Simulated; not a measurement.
**ZrRu: stress in a strained cell**

Aim: deform ZrRu (equal xy, yz and zx engineering shear strains of -2 %) and compute stress, forces and field gradients with LAPW, PAW and all-electron datasets made for the crystal.

Method: DFT PBEsol, scalar-relativistic.

## (1) The structure to begin with

Symmetry: Pm-3m, No. 221, cubic system. Conventional cell: a = 3.250 Å, b = 3.250 Å, c = 3.250 Å, α = 90.00°, β = 90.00°, γ = 90.00°. Around Zr (site symmetry m-3m) lie 8 Ru at 2.81 Å. Around Ru (site symmetry m-3m) lie 8 Zr at 2.81 Å.

Coordinates:

```
CELL_PARAMETERS angstrom
3.25000 0.00000 0.00000
0.00000 3.25000 0.00000
0.00000 0.00000 3.25000
ATOMIC_POSITIONS crystal
Zr 0.50000 0.50000 0.50000
Ru 0.00000 0.00000 0.00000
```

Atoms are numbered in the order of the input: Zr1, Ru2.

## (2) After the deformation

Space group Pm-3m before, R-3m after.

## (3) Full-potential LAPW

input.yaml

```yaml
crystal:
  lattice:
    - [3.25, -0.0325, -0.0325]
    - [-0.0325, 3.25, -0.0325]
    - [-0.0325, -0.0325, 3.25]
  atoms:
    - { symbol: Zr, position: [0.5, 0.5, 0.5] }
    - { symbol: Ru, position: [0.0, 0.0, 0.0] }
kpoints:
  mp_grid: { grid: [13, 13, 13] }
  band_path:
    path:
      - [0.0, 0.0, 0.0]
      - [0.5, 0.0, 0.0]
      - [0.5, -0.5, 0.5]
      - [0.4804921086, -0.5195078914, 0.4804921086]
      - [0.4804921086, 0.4804921086, 0.4804921086]
      - [0.0, 0.0, 0.0]
      - [0.5, -0.5, 0.0]
    npoints: 5
scf:
  occupations: { method: fermi_dirac, width: 0.08 }
hamiltonian:
  xc: pbesol
  pseudopotentials: { kind: all_electron, lapw: { basis_error: 0.00025 } }
output:
  forces: true
  stress: true
  eigenvalues: true
```

Started as:

```bash
$ dft run input.yaml --threads 1 --pin off --max-ram 3072MiB --backend cpu --events-out ev --progress --plain --runs-dir out
```

The program printed (excerpt; [...] marks lines left out):

```text
LAPW: plane waves up to 8.546 Å⁻¹, error target 2.5e-4 eV per atom; small_component_spin mean_spin; Zr in spheres of 1.339 Å, 30 of its electrons in bands, Dirac shells []; Ru in spheres of 1.419 Å, 26 of its electrons in bands, Dirac shells []
[...]
Pseudopotentials: kind: all_electron
Pseudopotential: Zr, LAPW, valence charge 30, Koelling and Harmon's equation, gaussian nucleus
Pseudopotential: Ru, LAPW, valence charge 26, Koelling and Harmon's equation, gaussian nucleus
Functional definition: PBEsol
[...]
Crystal: 2 atoms, lattice volume = 34.318 Å³
Basis set: ecut = 278.2428641943864 eV, 359 PW (Γ), exchange–correlation at level 2
Bands: 34, of which v1, the nominal top of the filled ones, is band 28 counted from 1 (27 counted from 0)
Symmetry: 12 space group operations
Space group: R-3m (ITA 166), of the structure as read, at distance tolerance 3.2e-5 Å
k-points: 231 of 2197
[...]
SCF iter   1: F=—  HF=-221107.259841 eV  |F-HF|=—  |Δ(HF+E_count)|=         —  Δρ=5.15e-2  dr2=1.07e0  ethr=1.90e-3  ⟨swp⟩=2.0  Hψ=49078  notcnv=0
[...]
the basis was enlarged: its passes take 985.3 KiB over the memory plan, 1 of 1 planned eigensolver slots
[...]
SCF iter  12: F=-221106.212889 eV  HF=-221106.212889 eV  |F-HF|=1.62e-8  |Δ(HF+E_count)|=   5.90e-8  Δρ=5.48e-6  dr2=1.37e-8  ethr=5.57e-10  ⟨swp⟩=2.0  Hψ=23462  notcnv=0
[...]
NSCF: frozen V_eff on 31 k-points
SCF converged after 12 iterations
Free energy (F): -221106.212889 eV
[...]
E sigma→0 (E₀):  -221106.206395 eV
Entropy (-TS):   -0.012987 eV (-6.493 meV/atom)
Fermi energy:    20.921938 eV
[...]
--- Forces (eV/Å), atoms counted from 1 ---
  atom   1  Zr    -0.00000000    -0.00000000     0.00000000
  atom   2  Ru     0.00000000     0.00000000    -0.00000000
[...]
--- Stress (GPa, compression-positive) ---
       -2.988913       1.384405       1.384405
        1.384405      -2.988913       1.384405
        1.384405       1.384405      -2.988913
  P = ⅓ Tr σ = -2.9889 GPa (-29.889 kbar)
--- Band table (eV; the first three rows and the last of 231) ---
[...]
```

It took 2.4 min on 1 thread of Intel Xeon Platinum 8488C (Sapphire Rapids), shared host; peak memory 0.95 GiB.

This run gives: pressure -2.99 GPa; no gap.

## (4) PAW with frozen cores

input.yaml

```yaml
crystal:
  lattice:
    - [3.25, -0.0325, -0.0325]
    - [-0.0325, 3.25, -0.0325]
    - [-0.0325, -0.0325, 3.25]
  atoms:
    - { symbol: Zr, position: [0.5, 0.5, 0.5] }
    - { symbol: Ru, position: [0.0, 0.0, 0.0] }
kpoints:
  mp_grid: { grid: [13, 13, 13] }
scf:
  occupations: { method: fermi_dirac, width: 0.08 }
hamiltonian:
  xc: pbesol
  pseudopotentials: { kind: paw }
output:
  forces: true
  stress: true
  eigenvalues: true
  efg: { contact_densities: true }
```

Started as:

```bash
$ dft run input.yaml --threads 1 --pin off --max-ram 3072MiB --backend cpu --events-out ev --progress --plain --runs-dir out
```

The program printed (excerpt; [...] marks lines left out):

```text
Zr, Ru: output.efg is read without spin–orbit coupling, which moves field gradients at and beside such atoms by some per cent and up to a factor of two; PAW files take it under magnetization.noncollinear and magnetization.spin_orbit
[...]
Pseudopotentials: kind: paw
Pseudopotential: Zr, paw, valence charge 12, recommended cutoff 420 eV (normal)
Pseudopotential: Ru, paw, valence charge 16, recommended cutoff 420 eV (normal)
[... 1 set-up line as earlier in the session ...]
[...]
Crystal: 2 atoms, lattice volume = 34.318 Å³
Basis set: ecut = 420 eV, 691 PW (Γ), exchange–correlation on 48×48×48 points (8 copies of the dense FFT grid, shifted against one another)
Bands: 18, of which v1, the nominal top of the filled ones, is band 14 counted from 1 (13 counted from 0)
[... 2 set-up lines as earlier in the session ...]
k-points: 231 of 2197
[...]
  atom   1  Zr     0.00000000     0.00000000     0.00000000
  atom   2  Ru    -0.00000000    -0.00000000     0.00000000
[...]
--- Stress (GPa, compression-positive) ---
       -2.986878       1.384164       1.384164
        1.384164      -2.986878       1.384164
        1.384164       1.384164      -2.986878
  P = ⅓ Tr σ = -2.9869 GPa (-29.869 kbar)
--- PAW observables at the nuclei: V_zz in 10²¹ V/m², potentials from the cell's mean, atoms counted from 1 ---
  atom   1  Zr V_zz =    -0.178832   η = 0.0000   by run symmetry: allowed
            electrostatic potential = -5933.624738 V   contact ρ = 489732.113099 e/Å³
  atom   2  Ru V_zz =    +1.426218   η = 0.0000   by run symmetry: allowed
            electrostatic potential = -6800.889710 V   contact ρ = 718378.341202 e/Å³
--- Band table (eV; the first three rows and the last of 231) ---
  k-point 0: bands = ["-53.6535", "-29.9113", "-23.6855", "-23.6518", "-23.6518", "-7.7858", "-7.7674", "-7.7674", "12.0499", "13.9783", "13.9783", "16.9914", "17.3067", "17.3067", "20.6345", "20.6345", "23.6020", "23.6020"]
[...]
```

Run time: 9.6 s. Hardware: 1 thread of Intel Xeon Platinum 8488C (Sapphire Rapids), shared host; peak memory 0.52 GiB.

Result: pressure -2.99 GPa; no gap; Vzz Zr1 -0.18 (η = 0.00), Ru2 1.43 (η = 0.00) (10²¹ V/m²).

## (5) All-electron PAW on datasets made for the crystal

Edit input.yaml of step 4 so:

```diff
@@ -14,3 +14,3 @@
   xc: pbesol
-  pseudopotentials: { kind: paw }
+  pseudopotentials: { kind: all_electron, datasets: crystal }
 output:
```

Started as:

```bash
$ dft run input.yaml --threads 1 --pin off --max-ram 3072MiB --backend cpu --events-out ev --progress --plain --runs-dir out
```

The program printed (excerpt; [...] marks lines left out):

```text
[...]
band count auto-derived: 21 (N_el = 28.0; filled up to band 14; 18 by the electrons, moments and atoms)
Zr, Ru: output.efg is read without spin–orbit coupling, which moves field gradients at and beside such atoms by some per cent and up to a factor of two; PAW files take it under magnetization.noncollinear and magnetization.spin_orbit
[...]
[... 1 set-up line as earlier in the session ...]
Pseudopotential: Zr, paw, valence charge 12, recommended cutoff 260 eV (normal), Koelling and Harmon's equation, gaussian nucleus
Pseudopotential: Ru, paw, valence charge 16, recommended cutoff 260 eV (normal), Koelling and Harmon's equation, gaussian nucleus
[... 1 set-up line as earlier in the session ...]
[...]
Crystal: 2 atoms, lattice volume = 34.318 Å³
Basis set: ecut = 260 eV, 329 PW (Γ), exchange–correlation on 36×36×36 points (8 copies of the dense FFT grid, shifted against one another)
[...]
  atom   1  Zr    -0.00000000    -0.00000000     0.00000000
  atom   2  Ru     0.00000000     0.00000000     0.00000000
[...]
--- Stress (GPa, compression-positive) ---
       -2.986781       1.384861       1.384861
        1.384861      -2.986781       1.384861
        1.384861       1.384861      -2.986781
  P = ⅓ Tr σ = -2.9868 GPa (-29.868 kbar)
--- PAW observables at the nuclei: V_zz in 10²¹ V/m², potentials from the cell's mean, atoms counted from 1 ---
  atom   1  Zr V_zz =    -0.199529   η = 0.0000   by run symmetry: allowed
            electrostatic potential = -5931.707123 V   contact ρ = 489794.397912 e/Å³
  atom   2  Ru V_zz =    +1.448418   η = 0.0000   by run symmetry: allowed
            electrostatic potential = -6799.197819 V   contact ρ = 718406.927648 e/Å³
--- Band table (eV; the first three rows and the last of 231) ---
  k-point 0: bands = ["-51.5555", "-27.8206", "-21.5878", "-21.5549", "-21.5549", "-5.6957", "-5.6775", "-5.6775", "14.1383", "16.0675", "16.0675", "19.0803", "19.3954", "19.3954", "22.7257", "22.7257", "25.6938", "25.6938", "26.0499"]
[...]
```

It took 33 s on 1 thread of Intel Xeon Platinum 8488C (Sapphire Rapids), shared host; peak memory 0.79 GiB.

Result: pressure -2.99 GPa; no gap; Vzz Zr1 -0.20 (η = 0.00), Ru2 1.45 (η = 0.00) (10²¹ V/m²).

## (6) Stress and forces compared

Stress (GPa, compression positive):

| method | xx | yy | zz | yz | xz | xy |
| --- | --- | --- | --- | --- | --- | --- |
| LAPW | -2.99 | -2.99 | -2.99 | 1.38 | 1.38 | 1.38 |
| PAW | -2.99 | -2.99 | -2.99 | 1.38 | 1.38 | 1.38 |
| crystal datasets | -2.99 | -2.99 | -2.99 | 1.38 | 1.38 | 1.38 |

| method | pressure (GPa) | Vzz Zr1 (10²¹ V/m²) | Vzz Ru2 (10²¹ V/m²) | SCF cycles, all passes |
| --- | --- | --- | --- | --- |
| LAPW | -2.99 | – | – | 12 |
| PAW | -2.99 | -0.18 | 1.43 | 6 |
| crystal datasets | -2.99 | -0.20 | 1.45 | 10 |

## (7) What came out

| quantity | value |
| --- | --- |
| pressure | LAPW -2.99, PAW -2.99, crystal datasets -2.99 GPa |
| largest shear or deviatoric stress (LAPW) | 1.38 GPa |

**Reading.** The largest part of the stress beyond the pressure is 1.38 GPa in size; the atoms are carried along and not relaxed. No run of the undeformed cell stands beside it, so the pressure holds what the given cell had before the change. PAW: stress within 0.01 GPa of LAPW. Crystal datasets: stress within 0.01 GPa of LAPW.
